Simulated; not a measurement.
**CH5NOSi: a spread of methods and bases**

How do the results and run time of CH5NOSi respond when the settings are drawn wide?

The runs use an electronic-structure code, Gaussian basis; the settings change from run to run.

## Step 1: The molecule

An earlier PBE0-D4 in a triple-zeta def2 set relaxation fixed the geometry.

SMILES `N[SiH2]C=O`, 9 atoms, charge 0, spin multiplicity 1.

Atoms are counted from 1 here; the program's logs count them from 0.

Bond lengths: N1–Si2 1.699 Å, N1–H5 1.003 Å, N1–H6 1.008 Å, Si2–C3 1.923 Å, Si2–H7 1.493 Å, Si2–H8 1.490 Å, C3–O4 1.208 Å, C3–H9 1.116 Å. Angles: Si2–N1–H5 125.7°, Si2–N1–H6 117.5°, H5–N1–H6 113.6°, N1–Si2–C3 103.2°, N1–Si2–H7 116.1°, N1–Si2–H8 114.2°, C3–Si2–H7 107.7°, C3–Si2–H8 108.8°, H7–Si2–H8 106.5°, Si2–C3–O4 120.6°, Si2–C3–H9 120.3°, O4–C3–H9 119.1°.

## Step 2: wB97M-V/cc-pVTZ

Set apart from the defaults: unrestricted orbitals, atoms shaken by 0.15 Å, relativity set to scalar.

The input, in.yaml:

```yaml
crystal:
  periodic: [false, false, false]
  atoms:
    - {symbol: N, position_ang: [-1.137239, 0.204222, -0.821152]}
    - {symbol: Si, position_ang: [0.583596, -0.149431, -0.555333]}
    - {symbol: C, position_ang: [0.438332, -0.371241, 1.370826]}
    - {symbol: O, position_ang: [-0.629410, -0.088035, 2.181052]}
    - {symbol: H, position_ang: [-1.300337, 0.728208, -1.622320]}
    - {symbol: H, position_ang: [-1.607934, 0.783589, -0.221974]}
    - {symbol: H, position_ang: [1.615093, 0.741050, -0.717638]}
    - {symbol: H, position_ang: [0.681334, -1.484938, -1.375214]}
    - {symbol: H, position_ang: [1.587077, -1.041911, 2.037121]}
basis:
  gaussian: {orbitals: cc-pVTZ}
magnetization: {spin_polarized: true, initial_magnetization: 0}
hamiltonian: {xc: {name: wB97M-V}, pseudopotentials: {relativity: scalar}}
output: {forces: true}
```

Launch:

```sh
> dft run in.yaml --threads 2 --pin off --events-out ev --progress --plain --max-ram 4352MiB
```

Log:

```text
Functional definition: wB97M-V
  name "wB97M-V"
  cite "Mardirossian & Head-Gordon, J. Chem. Phys. 144, 214110 (2016) doi:10.1063/1.4952647"
  cite "Becke, J. Chem. Phys. 107, 8554 (1997) doi:10.1063/1.475007"
  cite "Vydrov & Van Voorhis, J. Chem. Phys. 133, 244103 (2010) doi:10.1063/1.3521275"
  # Of w^i u^j: cxij and so on, Table III.
  parameter omega = 0.3/bohr
  parameter cx = 0.15
  parameter cx01 = 1.007
  parameter cx10 = 0.259
  parameter css00 = 0.443
  parameter css04 = -1.437
  parameter css10 = -4.535
  parameter css20 = -3.390
  parameter css43 = 4.278
  parameter cos00 = 1.000
  parameter cos10 = 1.358
  parameter cos20 = 2.924
  parameter cos21 = -8.812
  parameter cos60 = -1.390
  parameter cos61 = 9.142
  parameter b = 6.0
  parameter c = 0.01
  gx(w, u) = 1 - cx + cx01*u + cx10*w
  gss(w, u) = css00 + css04*u^4 + css10*w + css20*w^2 + css43*w^4*u^3
  gos(w, u) = cos00 + cos10*w + (cos20 + cos21*u)*w^2 + (cos60 + cos61*u)*w^6
  exchange = spin_sum(e_x_unif_sr(omega)*gx(b97_w, b97_u_x)) + cx*exact_x_sr(omega) + exact_x_lr(omega)
  correlation = spin_sum(e_c_pw_mod_same_spin*gss(b97_w, b97_u_same))
      + integral(e_c_pw_mod_opposite_spin*gos(b97_w_opposite, b97_u_opposite)) + vv10(b, c)
1090 factors; their error is unknown
250 factors; integrals over basis functions are off by at most 1.8e-5 eV
mean field evaluation 1: about -12539.3599 eV, gradient 4.6e1 eV
mean field evaluation 2: about -12529.4017 eV, gradient 7.0e1 eV
mean field evaluation 4: about -12547.1598 eV, gradient 3.3e0 eV
mean field evaluation 8: about -12547.2088 eV, gradient 8.7e-2 eV
mean field evaluation 16: about -12547.2098 eV, gradient 3.2e-4 eV
mean field -12547.20980449 eV, -461.1014555109 hartree, gradient 5.2e-5 eV, S^2 0.000000; 0 other end points of the search recorded, 0 dependent functions left out
the calculation of the forces begins
reference -12547.20984977 eV, -461.1014571747 hartree; 20, 20 occupied and 174, 174 virtual orbitals, 1090 factors
Total energy: -12547.20984977 eV, -461.1014571747 hartree
Relativity: scalar
Atom 0 at    -1.137239     0.204222    -0.821152 Å, force     2.350622    -1.372988    -0.843267 eV/Å
Atom 1 at     0.583596    -0.149431    -0.555333 Å, force    -4.179319    -2.683644     0.616556 eV/Å
Atom 2 at     0.438332    -0.371241     1.370826 Å, force    -3.172569    -0.782462     6.871696 eV/Å
Atom 3 at    -0.629410    -0.088035     2.181052 Å, force     7.127862    -1.657852    -5.705106 eV/Å
Atom 4 at    -1.300337     0.728208    -1.622320 Å, force    -0.220842     0.493343    -2.625179 eV/Å
Atom 5 at    -1.607934     0.783589    -0.221974 Å, force    -1.032111     1.252196     2.975231 eV/Å
Atom 6 at     1.615093     0.741050    -0.717638 Å, force     1.783181     1.560854    -0.510467 eV/Å
Atom 7 at     0.681334    -1.484938    -1.375214 Å, force     0.544257     1.205172     0.953627 eV/Å
Atom 8 at     1.587077    -1.041911     2.037121 Å, force    -3.201080     1.985381    -1.733090 eV/Å
Dipole moment:     0.356059     0.264844    -0.607797 e Å
```

It took 19 s on 2 threads of Arm Neoverse V1, shared host; peak memory 0.7 GiB.

Largest force 9.279 eV/Å, dipole 3.61 D, ⟨S²⟩ 0.000.

## Step 3: PBE/aug-cc-pVDZ

Options: charge -1, multiplicity 2, D4 dispersion.

The input, in.yaml:

```yaml
crystal:
  periodic: [false, false, false]
  atoms:
    - {symbol: N, position_ang: [-1.082488, 0.476988, -0.849683]}
    - {symbol: Si, position_ang: [0.470618, -0.141654, -0.548348]}
    - {symbol: C, position_ang: [0.477465, -0.400120, 1.356885]}
    - {symbol: O, position_ang: [-0.460869, -0.045196, 2.028993]}
    - {symbol: H, position_ang: [-1.392454, 0.887273, -1.711421]}
    - {symbol: H, position_ang: [-1.640875, 0.741146, -0.052833]}
    - {symbol: H, position_ang: [1.613907, 0.756672, -0.887681]}
    - {symbol: H, position_ang: [0.748346, -1.446931, -1.210583]}
    - {symbol: H, position_ang: [1.354750, -0.874477, 1.857472]}
basis:
  gaussian: {orbitals: aug-cc-pVDZ}
total_charge: -1
magnetization: {spin_polarized: true, initial_magnetization: 1}
hamiltonian: {xc: {name: PBE}, dispersion: d4}
output: {forces: true}
```

The command is unchanged.

Log:

```text
Functional definition: PBE
  name "PBE"
  cite "Perdew, Burke & Ernzerhof, Phys. Rev. Lett. 77, 3865 (1996) doi:10.1103/PhysRevLett.77.3865"
  parent pbe
  parameter kappa = 0.804
  parameter beta = 0.06672455060314922
  exchange = pbe_x(kappa = kappa, mu = beta*pi^2/3)
  correlation = pbe_c(beta = beta)
1284 factors; their error is unknown
mean field evaluation 1: about -12515.3731 eV, gradient 4.2e1 eV
mean field evaluation 2: about -12431.4377 eV, gradient 1.2e2 eV
mean field evaluation 4: about -12523.4990 eV, gradient 5.9e0 eV
mean field evaluation 8: about -12522.7770 eV, gradient 1.1e1 eV
mean field evaluation 16: about -12523.9260 eV, gradient 2.5e-4 eV
mean field evaluation 32: about -12522.3997 eV, gradient 7.1e0 eV
mean field evaluation 64: about -12523.5477 eV, gradient 8.7e-1 eV
mean field -12523.92604341 eV, -460.2457930734 hartree, gradient 1.6e-5 eV, S^2 0.750795; 8 other end points of the search recorded, 0 dependent functions left out
the calculation of the forces begins
reference -12523.92609937 eV, -460.2457951299 hartree; 21, 20 occupied and 120, 121 virtual orbitals, 1284 factors
Total energy: -12524.12206857 eV, -460.2529968651 hartree
Atom 0 at    -1.082488     0.476988    -0.849683 Å, force    -0.741086    -0.001227    -0.328413 eV/Å
Atom 1 at     0.470618    -0.141654    -0.548348 Å, force     0.869372    -0.509406     1.179989 eV/Å
Atom 2 at     0.477465    -0.400120     1.356885 Å, force     2.588607    -1.309375    -2.634158 eV/Å
Atom 3 at    -0.460869    -0.045196     2.028993 Å, force    -3.438004     1.552483     2.602340 eV/Å
Atom 4 at    -1.392454     0.887273    -1.711421 Å, force    -0.234428     0.366450    -0.639715 eV/Å
Atom 5 at    -1.640875     0.741146    -0.052833 Å, force    -0.277522     0.153564     0.533051 eV/Å
Atom 6 at     1.613907     0.756672    -0.887681 Å, force     0.391444     0.422829    -0.438871 eV/Å
Atom 7 at     0.748346    -1.446931    -1.210583 Å, force     0.223664    -0.388012    -0.404201 eV/Å
Atom 8 at     1.354750    -0.874477     1.857472 Å, force     0.617954    -0.287306     0.129977 eV/Å
Dipole moment:     0.555351    -0.570949     0.819745 e Å
```

It took 21 s on 2 threads of Arm Neoverse V1, shared host.

Largest force 4.583 eV/Å, ⟨S²⟩ 0.751.

## Step 4: RPBE/6-31G*

This run has atoms shaken by 0.15 Å, relativity set to scalar.

The input, in.yaml:

```yaml
crystal:
  periodic: [false, false, false]
  atoms:
    - {symbol: N, position_ang: [-1.165081, 0.605121, -0.931458]}
    - {symbol: Si, position_ang: [0.427732, 0.014687, -0.479542]}
    - {symbol: C, position_ang: [0.665633, -0.453847, 1.437108]}
    - {symbol: O, position_ang: [-0.552152, 0.055301, 1.977962]}
    - {symbol: H, position_ang: [-1.414904, 1.004811, -1.721584]}
    - {symbol: H, position_ang: [-1.646688, 0.787799, -0.079249]}
    - {symbol: H, position_ang: [1.474476, 0.818664, -0.966770]}
    - {symbol: H, position_ang: [0.948543, -1.504863, -1.487992]}
    - {symbol: H, position_ang: [1.342622, -0.917776, 1.929805]}
basis:
  gaussian: {orbitals: "6-31G*"}
hamiltonian: {xc: {name: RPBE}, pseudopotentials: {relativity: scalar}}
output: {forces: true}
```

Same command.

Log:

```text
Functional definition: RPBE
  name "RPBE"
  cite "Hammer, Hansen & Nørskov, Phys. Rev. B 59, 7413 (1999) doi:10.1103/PhysRevB.59.7413"
  cite "Perdew, Burke & Ernzerhof, Phys. Rev. Lett. 77, 3865 (1996) doi:10.1103/PhysRevLett.77.3865"
  parameter kappa = 0.804
  parameter beta = 0.06672455060314922
  exchange = rpbe_x(kappa = kappa, mu = beta*pi^2/3)
  correlation = pbe_c(beta = beta)
908 factors; their error is unknown
mean field evaluation 1: about -12536.6476 eV, gradient 6.8e1 eV
mean field evaluation 2: about -12480.1335 eV, gradient 1.6e2 eV
mean field evaluation 4: about -12543.4372 eV, gradient 3.4e1 eV
mean field evaluation 8: about -12545.7642 eV, gradient 3.6e-1 eV
mean field evaluation 16: about -12545.7020 eV, gradient 2.3e-3 eV
mean field -12545.70204915 eV, -461.0460465238 hartree, gradient 1.5e-5 eV, S^2 0.000000; 0 other end points of the search recorded, 0 dependent functions left out
the calculation of the forces begins
reference -12545.70207817 eV, -461.0460475906 hartree; 20, 20 occupied and 54, 54 virtual orbitals, 908 factors
Total energy: -12545.70207817 eV, -461.0460475906 hartree
Relativity: scalar
Atom 0 at    -1.165081     0.605121    -0.931458 Å, force     3.236159    -3.558483     5.604476 eV/Å
Atom 1 at     0.427732     0.014687    -0.479542 Å, force     0.011616    -3.640603    -1.233119 eV/Å
Atom 2 at     0.665633    -0.453847     1.437108 Å, force   -12.218118     7.030131    -3.807396 eV/Å
Atom 3 at    -0.552152     0.055301     1.977962 Å, force     6.105645    -2.764756    -1.639652 eV/Å
Atom 4 at    -1.414904     1.004811    -1.721584 Å, force    -1.559929     2.659164    -4.868664 eV/Å
Atom 5 at    -1.646688     0.787799    -0.079249 Å, force    -1.227221     0.505688     0.574362 eV/Å
Atom 6 at     1.474476     0.818664    -0.966770 Å, force     1.543148     1.406771    -0.365151 eV/Å
Atom 7 at     0.948543    -1.504863    -1.487992 Å, force    -0.905269     1.887486     1.539050 eV/Å
Atom 8 at     1.342622    -0.917776     1.929805 Å, force     5.013968    -3.525400     4.196094 eV/Å
Dipole moment:     0.150523     0.191356    -0.026918 e Å
```

Run time: 1.2 s. Hardware: 2 threads of Arm Neoverse V1, shared host.

Largest force 14.601 eV/Å, dipole 1.18 D.

## Step 5: BLYP/6-31G*

This run has coordinates scaled by 0.92, D3(BJ) dispersion, the search for lower states set to off.

The input, in.yaml:

```yaml
crystal:
  periodic: [false, false, false]
  atoms:
    - {symbol: N, position_ang: [-0.995889, 0.438829, -0.781709]}
    - {symbol: Si, position_ang: [0.432969, -0.130322, -0.504480]}
    - {symbol: C, position_ang: [0.439268, -0.368110, 1.248334]}
    - {symbol: O, position_ang: [-0.423999, -0.041580, 1.866673]}
    - {symbol: H, position_ang: [-1.281058, 0.816291, -1.574508]}
    - {symbol: H, position_ang: [-1.509605, 0.681854, -0.048607]}
    - {symbol: H, position_ang: [1.484795, 0.696138, -0.816666]}
    - {symbol: H, position_ang: [0.688478, -1.331176, -1.113736]}
    - {symbol: H, position_ang: [1.246370, -0.804519, 1.708874]}
basis:
  gaussian: {orbitals: "6-31G*"}
hamiltonian: {xc: {name: BLYP}, dispersion: d3bj}
scf: {lower_state_search: off}
```

Same command.

Log:

```text
Functional definition: BLYP
  name "BLYP"
  cite "Becke, Phys. Rev. A 38, 3098 (1988) doi:10.1103/PhysRevA.38.3098"
  cite "Lee, Yang & Parr, Phys. Rev. B 37, 785 (1988) doi:10.1103/PhysRevB.37.785"
  parameter beta = 0.0042
  parameter a = 0.04918
  parameter b = 0.132
  parameter c = 0.2533
  parameter d = 0.349
  exchange = b88_x(beta = beta)
  correlation = lyp_c(a = a, b = b, c = c, d = d)
these checks for a lower state are left out or cut short: stability, starts, cluster_reference, orbital_swaps, neighbouring_geometries, increment
908 factors; their error is unknown
mean field evaluation 1: about -12515.7447 eV, gradient 8.0e1 eV
mean field evaluation 2: about -12488.6164 eV, gradient 1.3e2 eV
mean field evaluation 4: about -12527.6246 eV, gradient 1.6e1 eV
mean field evaluation 8: about -12528.0814 eV, gradient 1.7e-1 eV
mean field evaluation 16: about -12528.0215 eV, gradient 3.2e-5 eV
mean field -12528.02146111 eV, -460.3962968979 hartree, gradient 4.9e-6 eV, S^2 0.000000; 0 other end points of the search recorded, 0 dependent functions left out
reference -12528.02174010 eV, -460.3963071505 hartree; 20, 20 occupied and 54, 54 virtual orbitals, 908 factors
Total energy: -12528.40886175 eV, -460.4105336089 hartree
Checks for a lower state left out: stability, starts, cluster_reference, orbital_swaps, neighbouring_geometries, increment
```

It took 0.6 s on 2 threads of Arm Neoverse V1, shared host.

## Step 6: wPBEh/def2-SVPD

The input, in.yaml:

```yaml
crystal:
  periodic: [false, false, false]
  atoms:
    - {symbol: N, position_ang: [-1.082488, 0.476988, -0.849683]}
    - {symbol: Si, position_ang: [0.470618, -0.141654, -0.548348]}
    - {symbol: C, position_ang: [0.477465, -0.400120, 1.356885]}
    - {symbol: O, position_ang: [-0.460869, -0.045196, 2.028993]}
    - {symbol: H, position_ang: [-1.392454, 0.887273, -1.711421]}
    - {symbol: H, position_ang: [-1.640875, 0.741146, -0.052833]}
    - {symbol: H, position_ang: [1.613907, 0.756672, -0.887681]}
    - {symbol: H, position_ang: [0.748346, -1.446931, -1.210583]}
    - {symbol: H, position_ang: [1.354750, -0.874477, 1.857472]}
basis:
  gaussian: {orbitals: def2-SVPD}
hamiltonian: {xc: {name: wPBEh}}
```

Launched as before.

Log:

```text
Functional definition: wPBEh
  name "wPBEh"
  cite "Heyd, Scuseria & Ernzerhof, J. Chem. Phys. 118, 8207 (2003) doi:10.1063/1.1564060"
  cite "Krukau, Vydrov, Izmaylov & Scuseria, J. Chem. Phys. 125, 224106 (2006) doi:10.1063/1.2404663"
  cite "Heyd & Scuseria, J. Chem. Phys. 120, 7274 (2004) doi:10.1063/1.1668634"
  cite "Ernzerhof & Perdew, J. Chem. Phys. 109, 3313 (1998) doi:10.1063/1.476928"
  cite "Perdew, Burke & Ernzerhof, Phys. Rev. Lett. 77, 3865 (1996) doi:10.1103/PhysRevLett.77.3865"
  parent pbe
  parameter a = 0.25
  parameter omega = 0.11/bohr
  exchange = wpbe_x - a*pbe_x_sr(omega) + a*exact_x_sr(omega)
  correlation = pbe_c
1094 factors; their error is unknown
155 factors; integrals over basis functions are off by at most 3.8e-7 eV
mean field evaluation 1: about -12511.9033 eV, gradient 6.3e1 eV
mean field evaluation 2: about -12492.3024 eV, gradient 1.1e2 eV
mean field evaluation 4: about -12519.4697 eV, gradient 8.8e0 eV
mean field evaluation 8: about -12519.6760 eV, gradient 2.4e-1 eV
mean field -12519.67614304 eV, -460.0896121155 hartree, gradient 4.5e-5 eV, S^2 0.000000; 0 other end points of the search recorded, 0 dependent functions left out
reference -12519.67619029 eV, -460.0896138520 hartree; 20, 20 occupied and 107, 107 virtual orbitals, 1094 factors
Total energy: -12519.67619029 eV, -460.0896138520 hartree
```

It took 2.1 s on 2 threads of Arm Neoverse V1, shared host.

## Step 7: LC-wPBE/cc-pVTZ-DK

Options: atoms shaken by 0.15 Å, relativity set to scalar, high accuracy.

The input, in.yaml:

```yaml
crystal:
  periodic: [false, false, false]
  atoms:
    - {symbol: N, position_ang: [-0.977102, 0.503548, -0.941639]}
    - {symbol: Si, position_ang: [0.669468, -0.247971, -0.787939]}
    - {symbol: C, position_ang: [0.492256, -0.337783, 1.493254]}
    - {symbol: O, position_ang: [-0.674458, 0.009631, 2.271079]}
    - {symbol: H, position_ang: [-1.168900, 0.873549, -1.793315]}
    - {symbol: H, position_ang: [-1.876867, 0.813097, 0.183259]}
    - {symbol: H, position_ang: [1.536465, 0.942638, -0.919994]}
    - {symbol: H, position_ang: [0.758494, -1.938717, -1.313847]}
    - {symbol: H, position_ang: [1.264650, -0.717113, 1.863838]}
basis:
  gaussian: {orbitals: cc-pVTZ-DK}
hamiltonian: {xc: {name: LC-wPBE}, pseudopotentials: {relativity: scalar}}
accuracy: high
output: {forces: true}
```

The command is unchanged.

Log:

```text
Functional definition: LC-wPBE
  name "LC-wPBE"
  cite "Vydrov & Scuseria, J. Chem. Phys. 125, 234109 (2006) doi:10.1063/1.2409292"
  cite "Heyd & Scuseria, J. Chem. Phys. 120, 7274 (2004) doi:10.1063/1.1668634"
  cite "Ernzerhof & Perdew, J. Chem. Phys. 109, 3313 (1998) doi:10.1063/1.476928"
  cite "Perdew, Burke & Ernzerhof, Phys. Rev. Lett. 77, 3865 (1996) doi:10.1103/PhysRevLett.77.3865"
  parent pbe
  parameter omega = 0.4/bohr
  exchange = pbe_x_sr(omega) + exact_x_lr(omega)
  correlation = pbe_c
3456 factors; integrals over basis functions are off by at most 1.0e-8 eV
695 factors; integrals over basis functions are off by at most 2.3e-9 eV
mean field evaluation 1: about -12534.0377 eV, gradient 6.5e1 eV
mean field evaluation 2: about -12524.9270 eV, gradient 9.6e1 eV
mean field evaluation 4: about -12542.1086 eV, gradient 6.1e0 eV
mean field evaluation 8: about -12542.1810 eV, gradient 3.7e-1 eV
mean field evaluation 16: about -12542.1820 eV, gradient 1.0e-3 eV
mean field evaluation 32: about -12542.1820 eV, gradient 2.0e-8 eV
mean field -12542.18196974 eV, -460.9166859917 hartree, gradient 2.0e-8 eV, S^2 0.000000; 0 other end points of the search recorded, 0 dependent functions left out
the calculation of the forces begins
reference -12542.18196974 eV, -460.9166859917 hartree; 20, 20 occupied and 174, 174 virtual orbitals, 3456 factors
Total energy: -12542.18196974 eV, -460.9166859917 hartree
Relativity: scalar
Atom 0 at    -0.977102     0.503548    -0.941639 Å, force    -0.179570    -1.611077     6.411431 eV/Å
Atom 1 at     0.669468    -0.247971    -0.787939 Å, force    -4.582465    -0.509277     3.711969 eV/Å
Atom 2 at     0.492256    -0.337783     1.493254 Å, force   -13.938447     5.080539    -1.670869 eV/Å
Atom 3 at    -0.674458     0.009631     2.271079 Å, force     8.413964    -2.358138    -5.731926 eV/Å
Atom 4 at    -1.168900     0.873549    -1.793315 Å, force    -1.486774     1.656198    -2.590056 eV/Å
Atom 5 at    -1.876867     0.813097     0.183259 Å, force     4.132529    -1.484921    -4.657561 eV/Å
Atom 6 at     1.536465     0.942638    -0.919994 Å, force     0.865668    -0.721336    -0.629910 eV/Å
Atom 7 at     0.758494    -1.938717    -1.313847 Å, force     0.337399     3.081730     0.650480 eV/Å
Atom 8 at     1.264650    -0.717113     1.863838 Å, force     6.437697    -3.133718     4.506440 eV/Å
Dipole moment:     0.484718    -0.048547    -0.586726 e Å
```

It took 19 s on 2 threads of Arm Neoverse V1, shared host; peak memory 1 GiB.

Largest force 14.929 eV/Å, dipole 3.66 D.

## Step 8: B3LYP5/ANO-RCC-VTZP

This run has density fitting with cc-pVTZ-jkfit.

The input, in.yaml:

```yaml
crystal:
  periodic: [false, false, false]
  atoms:
    - {symbol: N, position_ang: [-1.082488, 0.476988, -0.849683]}
    - {symbol: Si, position_ang: [0.470618, -0.141654, -0.548348]}
    - {symbol: C, position_ang: [0.477465, -0.400120, 1.356885]}
    - {symbol: O, position_ang: [-0.460869, -0.045196, 2.028993]}
    - {symbol: H, position_ang: [-1.392454, 0.887273, -1.711421]}
    - {symbol: H, position_ang: [-1.640875, 0.741146, -0.052833]}
    - {symbol: H, position_ang: [1.613907, 0.756672, -0.887681]}
    - {symbol: H, position_ang: [0.748346, -1.446931, -1.210583]}
    - {symbol: H, position_ang: [1.354750, -0.874477, 1.857472]}
basis:
  gaussian: {orbitals: ANO-RCC-VTZP, fitting: {mean_field: cc-pVTZ-jkfit}}
hamiltonian: {xc: {name: B3LYP5}}
```

Launched as before.

Log:

```text
Functional definition: B3LYP5
  name "B3LYP5"
  cite "Stephens, Devlin, Chabalowski & Frisch, J. Phys. Chem. 98, 11623 (1994) doi:10.1021/j100096a001"
  cite "Becke, Phys. Rev. A 38, 3098 (1988) doi:10.1103/PhysRevA.38.3098"
  cite "Lee, Yang & Parr, Phys. Rev. B 37, 785 (1988) doi:10.1103/PhysRevB.37.785"
  cite "Vosko, Wilk & Nusair, Can. J. Phys. 58, 1200 (1980) doi:10.1139/p80-159"
  parameter a0 = 0.2
  parameter ax = 0.72
  parameter ac = 0.81
  exchange = (1 - a0 - ax)*slater_x + ax*b88_x + a0*exact_x
  correlation = (1 - ac)*vwn5_c + ac*lyp_c
508 factors; integrals over basis functions are off by at most 4.4e-1 eV
mean field evaluation 1: about -12541.3451 eV, gradient 7.5e1 eV
mean field evaluation 2: about -12519.0376 eV, gradient 1.2e2 eV
mean field evaluation 4: about -12551.1845 eV, gradient 1.3e1 eV
mean field evaluation 8: about -12551.4814 eV, gradient 1.3e-1 eV
mean field -12551.48145707 eV, -461.2584358475 hartree, gradient 6.2e-5 eV, S^2 0.000000; 0 other end points of the search recorded, 0 dependent functions left out
reference -12551.48175503 eV, -461.2584467974 hartree; 20, 20 occupied and 174, 174 virtual orbitals, 508 factors
Total energy: -12551.48175503 eV, -461.2584467974 hartree
Relativity: scalar
```

Run time: 4.2 s. Hardware: 2 threads of Arm Neoverse V1, shared host.

(Continued in part 2 of 2.)
